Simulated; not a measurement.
# Al2Ru: substituted relatives, part 2 of 3

The structure type of Al2Ru is kept and its elements are changed: Al → Sb. Wanted are volume, gap and formation energy of each.

DFT r2SCAN, scalar-relativistic, plane waves, PAW.

**4. Rough relaxation on the coarse mesh (Sb2Ru)**

Input file input.yaml:

```yaml
crystal:
  lattice:
    - [-1.6572711781, 1.6572711781, 4.4831621663]
    - [1.6572711781, -1.6572711781, 4.4831621663]
    - [1.6572711781, 1.6572711781, -4.4831621663]
  atoms:
    - { symbol: Sb, position: [0.6590940356, 0.6590940356, 0.0] }
    - { symbol: Sb, position: [0.3409059644, 0.3409059644, 0.0] }
    - { symbol: Ru, position: [0.0, 0.0, 0.0] }
basis:
  ecutwfc: 500
kpoints:
  mp_grid: { grid: [8, 8, 8] }
hamiltonian:
  xc: r2scan
scf:
  occupations: { method: gaussian, width: 0.1 }
output:
  forces: true
  stress: true
  eigenvalues: true
relax:
  adjacent_minimum: "off"
  f_tol: 0.05
  max_steps: 60
  cell: { stress_tol: 0.5 }
```

Started as:

```console
> dft run input.yaml --threads 1 --pin off --max-ram 2560MiB --backend cpu --events-out ev --progress --plain --runs-dir out
```

Standard output:

```text
Warning: RAYON_NUM_THREADS=1 ignored (pool sized by the plan → 1); use --threads N
basis.fft_grid_basis auto: the FFT boxes are laid along the combinations [[1, 0, 1], [0, 1, 1], [0, 0, 1]] of the cell's own vectors, 3.315, 3.315 and 5.059 Å long. The dense box has 25×25×40 points. Along the cell's own vectors, as sized, it would have 40×40×40, 2.56 times as many. Of the 16 symmetry operations that the crystal satisfies within crystal.symmetry.tolerance (time reversal apart; of a slab, those that keep its plane) the dense box along the cell's own vectors carries 16, and the one as laid loses 12 of those. basis.fft_grid_basis: typed keeps the cell's own vectors: state it where this run's energies or levels are differenced outside the engine with another run's, or held beside a run that keeps those vectors.
Engine: dft, x86_64-unknown-linux-gnu
Pseudopotentials: kind: paw
Pseudopotential: Sb, paw, valence charge 15, recommended cutoff 500 eV (meta_gga), Sb.paw
Pseudopotential: Ru, paw, valence charge 16, recommended cutoff 500 eV (meta_gga), Ru.paw
Functional definition: r2SCAN
  parameter k0 = 0.174
  parameter k1 = 0.065
  parameter a1 = 4.9479
  exchange = r2scan_x(k0 = k0, k1 = k1, a1 = a1)
  correlation = r2scan_c
Crystal: 3 atoms, lattice volume = 49.253 Å³
Basis set: ecut = 500 eV, 1261 PW (Γ), FFT grids on a1+a3, a2+a3, a3, exchange–correlation on 100×100×160 points (64 copies of the dense FFT grid, shifted against one another)
Bands: 28, of which v1, the nominal top of the filled ones, is band 23 counted from 1 (22 counted from 0)
Symmetry: 16 space group operations
Space group: I4/mmm (ITA 139), of the structure as read, at distance tolerance 3.7e-5 Å
k-points: 59 of 512
Non-local potential: Sb, projectors of the file, l = 0: 2, l = 1: 2, l = 2: 2, l = 3: 2
Non-local potential: Ru, projectors of the file, l = 0: 3, l = 1: 2, l = 2: 2, l = 3: 1
PAW form: soft (Blöchl's): semilocal exchange-correlation on the pseudo side does not see the compensation charge
PAW frozen core: Sb, regenerated for the run's functional (the file was generated under x = pbe(κ = 0.804, μ = 0.2195149727645171), c = pbe(β = 0.06672455060314922))
PAW frozen core: Ru, regenerated for the run's functional (the file was generated under x = pbe(κ = 0.804, μ = 0.2195149727645171), c = pbe(β = 0.06672455060314922))
PAW one-centre angular grid: Sb, 590 points (default); XC on 160 Gauss nodes
PAW one-centre angular grid: Ru, 590 points (default); XC on 160 Gauss nodes
Initial density: superposition of atomic densities (neutral atoms: chi_scale 0, normalization atom), corrected by the library's trained network
Initial wavefunctions: pseudopotential atomic-orbital guess
Functional: x = r2scan, c = r2scan; τ floored in thin density (d = 2e-4 eV/Å³)
SCF iter   1: F=—  HF=-18886.061160 eV  |F-HF|=—  |Δ(HF+E_count)|=         —  Δρ=1.39e-2  dr2=1.66e-1  dr2_τ=3.48e-2  ethr=1.77e-3  ⟨swp⟩=5.7  Hψ=6948  notcnv=0
preconditioner: auto → Kerker (q_TF=auto, 2.697 Å⁻¹)  [metal: Δε(μ)=0.055 eV  Ē_g=22.159 eV  σ=0.100 eV  W_gap=0.30  n_scr=14 (ndim 8)  ℏωp=32.6 eV  f_vac=0.000  D(μ)=1.28/eV (n_scr^D=10)]
SCF iter   2: F=—  HF=-18886.118912 eV  |F-HF|=—  |Δ(HF+E_count)|=   5.78e-2  Δρ=6.40e-3  dr2=1.33e-2  dr2_τ=3.94e-3  ethr=3.61e-4  ⟨swp⟩=2.0  Hψ=2398  notcnv=0  defer=33
SCF iter   3: F=—  HF=-18886.120813 eV  |F-HF|=—  |Δ(HF+E_count)|=   1.90e-3  Δρ=3.09e-3  dr2=4.61e-3  dr2_τ=1.02e-4  ethr=2.88e-5  ⟨swp⟩=1.6  Hψ=2099  notcnv=0  defer=33
SCF iter   4: F=—  HF=-18886.121464 eV  |F-HF|=—  |Δ(HF+E_count)|=   6.50e-4  Δρ=6.55e-4  dr2=2.24e-4  dr2_τ=5.14e-6  ethr=1.00e-5  ⟨swp⟩=2.0  Hψ=2226  notcnv=0  defer=33
SCF iter   5: F=—  HF=-18886.121618 eV  |F-HF|=—  |Δ(HF+E_count)|=   1.55e-4  Δρ=2.27e-4  dr2=3.24e-5  dr2_τ=2.68e-6  ethr=4.87e-7  ⟨swp⟩=2.0  Hψ=2653  notcnv=0  defer=33
SCF iter   6: F=—  HF=-18886.121630 eV  |F-HF|=—  |Δ(HF+E_count)|=   1.19e-5  Δρ=6.19e-5  dr2=1.99e-6  dr2_τ=9.73e-8  ethr=7.04e-8  ⟨swp⟩=2.0  Hψ=2344  notcnv=0  defer=33
SCF iter   7: F=-18886.121631 eV  HF=-18886.121631 eV  |F-HF|=1.59e-8  |Δ(HF+E_count)|=   1.23e-6  Δρ=1.31e-5  dr2=9.70e-8  dr2_τ=6.12e-9  ethr=2.17e-10  ⟨swp⟩=6.1  Hψ=7535  notcnv=0
SCF 1 converged in 7 iterations: F = -18886.121631 eV  dr2 = 9.70e-8
relax step   1: F+E_penalty+E_count = -18886.12163142 eV  Δ(F+E_penalty+E_count) = +0.000e0 eV  max|allowed force component| = 1.165e0 eV/Å  Δτ_max = 0.0000 Å  P = +42.478 GPa  Ω = 49.253 Å³  (7 SCF iters, dr2 threshold 1.00e-7 eV, accepted)
Crystal: 3 atoms, lattice volume = 56.878 Å³
Basis set: ecut = 500 eV, 1453 PW (Γ), FFT grids on a1+a3, a2+a3, a3, exchange–correlation on 100×100×160 points (64 copies of the dense FFT grid, shifted against one another)
Initial density: handed on by an earlier stage of this run
Initial wavefunctions: those handed on with the density
iter 1 solved again at ethr=1.93e-4 eV; its pass at ethr=3.10e-3 eV (dr2=8.89e-2 eV) is discarded
SCF iter   1: F=—  HF=-18886.097006 eV  |F-HF|=—  |Δ(HF+E_count)|=         —  Δρ=1.18e-2  dr2=8.64e-2  dr2_τ=8.01e-1  ethr=1.93e-4  ⟨swp⟩=1.3  Hψ=10146  notcnv=0
preconditioner: auto → Kerker (q_TF=auto, 2.633 Å⁻¹)  [metal: Δε(μ)=0.040 eV  Ē_g=7.731 eV  σ=0.100 eV  W_gap=0.22  n_scr=14 (ndim 8)  ℏωp=20.9 eV  f_vac=0.000  D(μ)=2.09/eV (n_scr^D=14)]
SCF iter   2: F=—  HF=-18887.399201 eV  |F-HF|=—  |Δ(HF+E_count)|=    1.30e0  Δρ=1.01e-2  dr2=8.56e-2  dr2_τ=9.71e-3  ethr=1.88e-4  ⟨swp⟩=2.1  Hψ=3311  notcnv=0
SCF iter   3: F=—  HF=-18887.392252 eV  |F-HF|=—  |Δ(HF+E_count)|=   6.95e-3  Δρ=4.98e-3  dr2=1.26e-2  dr2_τ=2.98e-4  ethr=1.86e-4  ⟨swp⟩=1.0  Hψ=2109  notcnv=0
SCF iter   4: F=—  HF=-18887.393864 eV  |F-HF|=—  |Δ(HF+E_count)|=   1.61e-3  Δρ=1.92e-3  dr2=2.06e-3  dr2_τ=9.34e-5  ethr=2.74e-5  ⟨swp⟩=2.0  Hψ=1943  notcnv=0
SCF iter   5: F=—  HF=-18887.394127 eV  |F-HF|=—  |Δ(HF+E_count)|=   2.63e-4  Δρ=7.99e-4  dr2=5.53e-4  dr2_τ=1.86e-5  ethr=4.48e-6  ⟨swp⟩=1.9  Hψ=2020  notcnv=0
SCF iter   6: F=—  HF=-18887.394109 eV  |F-HF|=—  |Δ(HF+E_count)|=   1.79e-5  Δρ=3.84e-4  dr2=1.38e-4  dr2_τ=4.73e-6  ethr=1.20e-6  ⟨swp⟩=1.0  Hψ=1621  notcnv=0
SCF iter   7: F=—  HF=-18887.394098 eV  |F-HF|=—  |Δ(HF+E_count)|=   1.07e-5  Δρ=2.31e-4  dr2=4.75e-5  dr2_τ=2.05e-6  ethr=3.00e-7  ⟨swp⟩=1.0  Hψ=1621  notcnv=0
SCF iter   8: F=—  HF=-18887.394093 eV  |F-HF|=—  |Δ(HF+E_count)|=   5.38e-6  Δρ=6.59e-5  dr2=3.66e-6  dr2_τ=1.72e-7  ethr=1.03e-7  ⟨swp⟩=2.0  Hψ=2210  notcnv=0
SCF iter   9: F=-18887.394092 eV  HF=-18887.394092 eV  |F-HF|=3.75e-8  |Δ(HF+E_count)|=   3.73e-7  Δρ=7.94e-6  dr2=5.30e-8  dr2_τ=3.88e-9  ethr=6.52e-10  ⟨swp⟩=5.5  Hψ=7863  notcnv=0
SCF 2 converged in 9 iterations: F = -18887.394092 eV  dr2 = 5.30e-8
relax step   2: F+E_penalty+E_count = -18887.39409216 eV  Δ(F+E_penalty+E_count) = -1.272e0 eV  max|allowed force component| = 4.433e-1 eV/Å  Δτ_max = 0.0629 Å  P = +11.222 GPa  Ω = 56.878 Å³  energy of the carried Pulay correction = -2.346e-3 eV  (9 SCF iters, dr2 threshold 3.00e-7 eV, accepted)
Crystal: 3 atoms, lattice volume = 60.310 Å³
Basis set: ecut = 500 eV, 1549 PW (Γ), FFT grids on a1+a3, a2+a3, a3, exchange–correlation on 100×100×160 points (64 copies of the dense FFT grid, shifted against one another)
iter 1 solved again at ethr=1.60e-5 eV; its pass at ethr=3.10e-3 eV (dr2=7.38e-3 eV) is discarded
SCF iter   1: F=—  HF=-18887.333428 eV  |F-HF|=—  |Δ(HF+E_count)|=         —  Δρ=3.87e-3  dr2=7.73e-3  dr2_τ=1.47e-1  ethr=1.60e-5  ⟨swp⟩=2.1  Hψ=9801  notcnv=0
preconditioner: auto → Kerker (q_TF=auto, 2.608 Å⁻¹)  [metal: Δε(μ)=0.031 eV  Ē_g=7.473 eV  σ=0.100 eV  W_gap=0.17  n_scr=16 (ndim 8)  ℏωp=20.3 eV  f_vac=0.000  D(μ)=2.35/eV (n_scr^D=24)]
SCF iter   2: F=—  HF=-18887.584208 eV  |F-HF|=—  |Δ(HF+E_count)|=   2.51e-1  Δρ=3.35e-3  dr2=9.77e-3  dr2_τ=8.77e-4  ethr=1.60e-5  ⟨swp⟩=2.1  Hψ=3308  notcnv=0
SCF iter   3: F=—  HF=-18887.583734 eV  |F-HF|=—  |Δ(HF+E_count)|=   4.74e-4  Δρ=1.91e-3  dr2=1.88e-3  dr2_τ=3.98e-5  ethr=1.60e-5  ⟨swp⟩=1.1  Hψ=1656  notcnv=0
SCF iter   4: F=—  HF=-18887.583969 eV  |F-HF|=—  |Δ(HF+E_count)|=   2.36e-4  Δρ=1.16e-3  dr2=4.45e-4  dr2_τ=1.83e-5  ethr=4.08e-6  ⟨swp⟩=1.1  Hψ=1666  notcnv=0
SCF iter   5: F=—  HF=-18887.584273 eV  |F-HF|=—  |Δ(HF+E_count)|=   3.04e-4  Δρ=4.52e-4  dr2=1.54e-4  dr2_τ=5.90e-6  ethr=9.67e-7  ⟨swp⟩=2.1  Hψ=2318  notcnv=0
SCF iter   6: F=—  HF=-18887.584281 eV  |F-HF|=—  |Δ(HF+E_count)|=   7.57e-6  Δρ=2.80e-4  dr2=6.77e-5  dr2_τ=2.06e-6  ethr=3.34e-7  ⟨swp⟩=1.0  Hψ=1652  notcnv=0
SCF iter   7: F=—  HF=-18887.584278 eV  |F-HF|=—  |Δ(HF+E_count)|=   3.24e-6  Δρ=1.77e-4  dr2=2.81e-5  dr2_τ=1.03e-6  ethr=1.47e-7  ⟨swp⟩=1.0  Hψ=1652  notcnv=0
SCF iter   8: F=—  HF=-18887.584275 eV  |F-HF|=—  |Δ(HF+E_count)|=   2.49e-6  Δρ=4.34e-5  dr2=1.68e-6  dr2_τ=5.30e-8  ethr=6.12e-8  ⟨swp⟩=2.2  Hψ=2652  notcnv=0
SCF iter   9: F=-18887.584275 eV  HF=-18887.584275 eV  |F-HF|=1.68e-8  |Δ(HF+E_count)|=   1.06e-7  Δρ=6.31e-6  dr2=3.07e-8  dr2_τ=1.45e-9  ethr=6.52e-10  ⟨swp⟩=3.2  Hψ=6745  notcnv=0
SCF 3 converged in 9 iterations: F = -18887.584275 eV  dr2 = 3.07e-8
relax step   3: F+E_penalty+E_count = -18887.58427492 eV  Δ(F+E_penalty+E_count) = -1.902e-1 eV  max|allowed force component| = 3.658e-1 eV/Å  Δτ_max = 0.0348 Å  P = +3.452 GPa  Ω = 60.310 Å³  energy of the carried Pulay correction = -3.296e-3 eV  (9 SCF iters, dr2 threshold 3.00e-7 eV, accepted)
[... from here on, the SCF cycles and remarks between the steps are left out ...]
relax step   4: F+E_penalty+E_count = -18887.73362252 eV  Δ(F+E_penalty+E_count) = -1.493e-1 eV  max|allowed force component| = 3.919e-1 eV/Å  Δτ_max = 0.0492 Å  P = -0.779 GPa  Ω = 63.185 Å³  energy of the carried Pulay correction = -4.048e-3 eV  (11 SCF iters, dr2 threshold 3.00e-7 eV, accepted)
relax step   5: F+E_penalty+E_count = -18887.92520691 eV  Δ(F+E_penalty+E_count) = -1.916e-1 eV  max|allowed force component| = 3.072e-1 eV/Å  Δτ_max = 0.0390 Å  P = -1.673 GPa  Ω = 64.279 Å³  energy of the carried Pulay correction = -4.324e-3 eV  (8 SCF iters, dr2 threshold 3.00e-7 eV, accepted)
relax step   6: F+E_penalty+E_count = -18888.16840026 eV  Δ(F+E_penalty+E_count) = -2.432e-1 eV  max|allowed force component| = 2.822e-2 eV/Å  Δτ_max = 0.0335 Å  P = -1.568 GPa  Ω = 64.702 Å³  energy of the carried Pulay correction = -4.429e-3 eV  (10 SCF iters, dr2 threshold 3.00e-7 eV, accepted)
relax step   7: F+E_penalty+E_count = -18888.41328287 eV  Δ(F+E_penalty+E_count) = -2.449e-1 eV  max|allowed force component| = 3.386e-1 eV/Å  Δτ_max = 0.0250 Å  P = -0.956 GPa  Ω = 64.627 Å³  energy of the carried Pulay correction = -4.411e-3 eV  (9 SCF iters, dr2 threshold 3.00e-7 eV, accepted)
relax step   8: F+E_penalty+E_count = -18888.63880052 eV  Δ(F+E_penalty+E_count) = -2.255e-1 eV  max|allowed force component| = 5.590e-1 eV/Å  Δτ_max = 0.0048 Å  P = +1.142 GPa  Ω = 63.050 Å³  energy of the carried Pulay correction = -4.013e-3 eV  (8 SCF iters, dr2 threshold 3.00e-7 eV, accepted)
relax step   9: F+E_penalty+E_count = -18888.70244521 eV  Δ(F+E_penalty+E_count) = -6.364e-2 eV  max|allowed force component| = 3.839e-1 eV/Å  Δτ_max = 0.0161 Å  P = +2.361 GPa  Ω = 61.246 Å³  energy of the carried Pulay correction = -3.545e-3 eV  (8 SCF iters, dr2 threshold 3.00e-7 eV, accepted)
relax step  10: F+E_penalty+E_count = -18888.72156342 eV  Δ(F+E_penalty+E_count) = -1.912e-2 eV  max|allowed force component| = 1.373e-1 eV/Å  Δτ_max = 0.0240 Å  P = -1.213 GPa  Ω = 62.215 Å³  energy of the carried Pulay correction = -3.798e-3 eV  (8 SCF iters, dr2 threshold 3.00e-7 eV, accepted)
relax step  11: F+E_penalty+E_count = -18888.72406921 eV  Δ(F+E_penalty+E_count) = -2.506e-3 eV  max|allowed force component| = 1.525e-2 eV/Å  Δτ_max = 0.0047 Å  P = +0.127 GPa  Ω = 61.769 Å³  energy of the carried Pulay correction = -3.682e-3 eV  (6 SCF iters, dr2 threshold 3.00e-7 eV, accepted)
relax step  12: F+E_penalty+E_count = -18888.82758155 eV  Δ(F+E_penalty+E_count) = -1.035e-1 eV  max|allowed force component| = 4.011e-2 eV/Å  Δτ_max = 0.0000 Å  P = +2.498 GPa  Ω = 61.769 Å³  stress off target by 6.88e0 GPa  SCF on the basis re-selected at this cell (its energy is not comparable with the rows above)  (8 SCF iters)
relax step  13: F+E_penalty+E_count = -18888.88146714 eV  Δ(F+E_penalty+E_count) = -5.389e-2 eV  max|allowed force component| = 1.297e-1 eV/Å  Δτ_max = 0.0295 Å  P = +1.149 GPa  Ω = 63.568 Å³  energy of the carried Pulay correction = -3.744e-4 eV  (8 SCF iters, dr2 threshold 3.00e-7 eV, accepted)
relax step  14: F+E_penalty+E_count = -18888.89502390 eV  Δ(F+E_penalty+E_count) = -1.356e-2 eV  max|allowed force component| = 1.416e-1 eV/Å  Δτ_max = 0.0015 Å  P = +0.358 GPa  Ω = 64.063 Å³  energy of the carried Pulay correction = -4.475e-4 eV  (7 SCF iters, dr2 threshold 3.00e-7 eV, accepted)
relax step  15: F+E_penalty+E_count = -18888.89960509 eV  Δ(F+E_penalty+E_count) = -4.581e-3 eV  max|allowed force component| = 2.824e-3 eV/Å  Δτ_max = 0.0209 Å  P = -0.120 GPa  Ω = 65.219 Å³  energy of the carried Pulay correction = -7.395e-4 eV  (7 SCF iters, dr2 threshold 3.00e-7 eV, accepted)
Basis set: ecut = 500 eV, 1639 PW (Γ), FFT grids on a1+a3, a2+a3, a3, exchange–correlation on 96×96×216 points (64 copies of the dense FFT grid, shifted against one another)
iter 1 solved again at ethr=2.75e-8 eV; its pass at ethr=3.10e-3 eV (dr2=1.26e-5 eV) is discarded
SCF iter   1: F=—  HF=-18888.900059 eV  |F-HF|=—  |Δ(HF+E_count)|=         —  Δρ=3.44e-4  dr2=3.27e-6  dr2_τ=1.73e-5  ethr=2.75e-8  ⟨swp⟩=3.7  Hψ=11865  notcnv=0
preconditioner: auto → Kerker (q_TF=auto, 2.574 Å⁻¹)  [metal: Δε(μ)=0.009 eV  Ē_g=7.796 eV  σ=0.100 eV  W_gap=0.05  n_scr=20 (ndim 8)  ℏωp=19.5 eV  f_vac=0.000  D(μ)=2.93/eV (n_scr^D=24)]
SCF iter   2: F=—  HF=-18888.900452 eV  |F-HF|=—  |Δ(HF+E_count)|=   3.92e-4  Δρ=1.74e-4  dr2=8.55e-7  dr2_τ=7.52e-6  ethr=7.12e-9  ⟨swp⟩=2.0  Hψ=2830  notcnv=0
SCF iter   3: F=—  HF=-18888.900612 eV  |F-HF|=—  |Δ(HF+E_count)|=   1.61e-4  Δρ=1.47e-5  dr2=8.35e-8  dr2_τ=3.63e-8  ethr=1.86e-9  ⟨swp⟩=2.0  Hψ=2844  notcnv=0
SCF iter   4: F=—  HF=-18888.900613 eV  |F-HF|=—  |Δ(HF+E_count)|=   4.77e-7  Δρ=5.36e-6  dr2=1.59e-8  dr2_τ=3.02e-9  ethr=1.81e-10  ⟨swp⟩=2.0  Hψ=2716  notcnv=0
SCF iter   5: F=-18888.900613 eV  HF=-18888.900613 eV  |F-HF|=1.27e-9  |Δ(HF+E_count)|=   3.29e-8  Δρ=1.51e-6  dr2=2.60e-9  dr2_τ=2.04e-10  ethr=6.52e-12  ⟨swp⟩=3.2  Hψ=6883  notcnv=0
SCF 16 converged in 5 iterations: F = -18888.900613 eV  dr2 = 2.60e-9
relax step  16: F+E_penalty+E_count = -18888.90061291 eV  Δ(F+E_penalty+E_count) = -1.008e-3 eV  max|allowed force component| = 2.838e-3 eV/Å  Δτ_max = 0.0000 Å  P = -0.119 GPa  Ω = 65.219 Å³  stress off target by 2.08e-1 GPa  SCF on the basis re-selected at this cell (its energy is not comparable with the rows above)  (5 SCF iters)
basis re-selected at this cell: Δ(F+E_penalty+E_count) = -1.008e-3 eV, ΔP = +0.001 GPa vs the last step (what re-selecting the basis moved, of the pressure what is left beyond the Pulay correction that the steps carried, after the strain that the cell walked since its last selection, with what the two solves' SCF thresholds leave and, on support functions, any second-order correction that the steps lacked; it is no measure of the basis error at this ecutwfc). The dense FFT grid was sized anew with the basis: this SCF ran on 24×24×54 points, the steps before it on 24×24×48, so part of this shift can come from that change (see relax.cell in the input reference). This SCF's stress stands 2.08e-1 GPa from its target on what of the cell is left free (relax.cell.stress_tol is 5.00e-1 GPa) and its largest allowed force component is 2.84e-3 eV/Å (relax.f_tol is 5.00e-2 eV/Å): within both
SCF converged after 5 iterations
Free energy (F): -18888.900613 eV
Harris-Foulkes:  -18888.900613 eV  (|F-HF|=1.27e-9)
Internal energy: -18888.885949 eV  (E = F + TS)
E sigma→0 (E₀):  -18888.893281 eV
Entropy (-TS):   -0.014664 eV (-4.888 meV/atom)
Fermi energy:    14.445948 eV
--- Per-component energies (eV) ---
  E_band       = -432.628184
  E_kinetic    = 930.667757
  E_local      = -5028.526394  (includes V_loc(G=0)·N_el)
  E_nonlocal   = 1072.569097
  E_hartree    = 2139.273820
  E_xc         = -439.579331
  E_vxc        = -473.649434  (∫ρ·V_xc dr)
  E_paw        = -12684.892356  (= ΣΔE_a)
  E_vpaw       = -1245.080576  (= ΣTr[D̂ρ^β])
  E_aug_tail   = 0.000084  (compensation charges beyond the density's cutoff)
  E_vtau       = 32.846394  (kinetic-family band-sum trace: ∫τ·v_τ [+ j·A + Jᵃ·Aᵃ] dr)
  E_ewald      = -4879.099744
  E_core_change = 0.701118  (= ΣΔE_core)
  E_smearing   = -0.014664  (= −TS)
  E_closure    = 0.000000  (closes the sum)
  Σ components = -18888.900613   (vs F -18888.900613, Δ=0.00e0)
--- Forces (eV/Å), atoms counted from 1 ---
  atom   1  Sb     0.00000000     0.00000000    -0.00283833
  atom   2  Sb     0.00000000     0.00000000     0.00283833
  atom   3  Ru    -0.00000000     0.00000000     0.00000000
  max |Σ_I F_I| component: 2.08e-17 eV/Å
--- Stress (GPa, compression-positive) ---
       -0.208041       0.000000       0.000000
        0.000000      -0.208041       0.000000
       -0.000000       0.000000       0.060157
  P = ⅓ Tr σ = -0.1186 GPa (-1.186 kbar)
--- Band table (eV; the first three rows and the last of 59) ---
  k-point 0: bands = ["-60.3042", "-29.5699", "-29.5699", "-29.4862", "-15.7123", "-15.7121", "-15.5934", "-15.5557", "-15.5524", "-15.5485", "-15.5318", "-15.5318", "-15.5302", "-15.5302", "1.0755", "3.4186", "7.6287", "10.7169", "12.2415", "12.2415", "12.6161", "13.4645", "15.7936", "17.3780", "17.3780", "19.3621", "19.3621", "21.5193"]
  k-point 1: bands = ["-60.3019", "-29.5864", "-29.5856", "-29.4823", "-15.6808", "-15.6807", "-15.5809", "-15.5669", "-15.5653", "-15.5414", "-15.5384", "-15.5378", "-15.5357", "-15.5326", "1.5795", "3.7482", "8.1578", "10.8171", "11.6834", "12.3139", "12.5544", "12.8130", "15.5629", "16.3101", "16.5557", "17.5286", "18.1079", "22.6070"]
  k-point 2: bands = ["-60.2964", "-29.6249", "-29.6232", "-29.4733", "-15.6036", "-15.6035", "-15.5973", "-15.5960", "-15.5652", "-15.5541", "-15.5492", "-15.5487", "-15.5432", "-15.5068", "2.9792", "4.7386", "9.2279", "10.4111", "10.9645", "11.4832", "12.7165", "12.8016", "13.6621", "14.8674", "16.0334", "16.0551", "18.0818", "21.9525"]
  k-point 58: bands = ["-60.3042", "-29.5699", "-29.5699", "-29.4862", "-15.7149", "-15.7095", "-15.5917", "-15.5542", "-15.5539", "-15.5500", "-15.5387", "-15.5387", "-15.5233", "-15.5233", "1.5811", "2.3779", "9.5307", "10.7160", "11.5836", "12.2863", "12.2863", "13.4645", "14.1875", "16.7910", "16.7910", "20.5317", "20.5317", "22.3393"]
--- Relaxed structure (14 steps of the walk, 14 accepted, 2 SCFs on fresh bases) ---
  F+E_penalty+E_count = -18888.90061291 eV   max|allowed force component| = 2.838e-3 eV/Å   (the final SCF, on the basis selected at the relaxed cell)
  cell:  # Å, volume = 65.2189 Å³
    - [-1.5856820265820661, 1.5856820265820661, 6.484569589795258]
    - [1.5856820265820661, -1.5856820265820661, 6.484569589795258]
    - [1.5856820265820661, 1.5856820265820661, -6.484569589795258]
  atoms:
    - { symbol: Sb, position: [0.6297813163629031, 0.6297813163629031, -1.5333212197733922e-34] }
    - { symbol: Sb, position: [0.37021868363709676, 0.37021868363709676, -1.7923885227885484e-34] }
    - { symbol: Ru, position: [-1.2253161504067472e-18, -1.225316150406748e-18, -8.198316656976518e-34] }
```

Run time: 5.8 min. Hardware: 1 thread of Intel Xeon at 2.50GHz (Skylake/Cascade Lake), shared host; peak memory 0.58 GiB.

Step by step:

| step | energy from step 1 (eV/cell) | largest force component (eV/Å) | pressure (GPa) | volume (Å³) |
| --- | --- | --- | --- | --- |
| 1 | 0.0000 | 1.1648 | 42.48 | 49.25 |
| 2 | -1.2725 | 0.4433 | 11.22 | 56.88 |
| 3 | -1.4626 | 0.3658 | 3.45 | 60.31 |
| 4 | -1.6120 | 0.3919 | -0.78 | 63.19 |
| 5 | -1.8036 | 0.3072 | -1.67 | 64.28 |
| 6 | -2.0468 | 0.0282 | -1.57 | 64.70 |
| 7 | -2.2917 | 0.3386 | -0.96 | 64.63 |
| 8 | -2.5172 | 0.5590 | 1.14 | 63.05 |
| 9 | -2.5808 | 0.3839 | 2.36 | 61.25 |
| 10 | -2.5999 | 0.1373 | -1.21 | 62.22 |
| 11 | -2.6024 | 0.0153 | 0.13 | 61.77 |
| 12 | -2.7060 | 0.0401 | 2.50 | 61.77 |
| 13 | -2.7598 | 0.1297 | 1.15 | 63.57 |
| 14 | -2.7734 | 0.1416 | 0.36 | 64.06 |
| 15 | -2.7780 | 0.0028 | -0.12 | 65.22 |
| 16 | -2.7790 | 0.0028 | -0.12 | 65.22 |

Step 1 is the start. Steps 12, 16 each repeat the geometry before them on a plane-wave basis chosen anew, so the energy can jump there without any move.

Lengths and angles in the start's conventional setting:

|  | before | after | change |
| --- | --- | --- | --- |
| a (Å) | 3.315 | 3.171 | -4.3 % |
| b (Å) | 3.315 | 3.171 | -4.3 % |
| c (Å) | 8.966 | 12.969 | +44.6 % |
| volume (Å³/atom) | 16.42 | 21.74 | +32.4 % |
| shortest distance (Å) | 2.744 | 2.804 | +2.2 % |
| space group (0.01 Å) | I4/mmm | I4/mmm | same |

Forces and stress were held to the start's 16 operations: a distortion of lower symmetry was not tested.

(Part 2 of 3 ends here.)
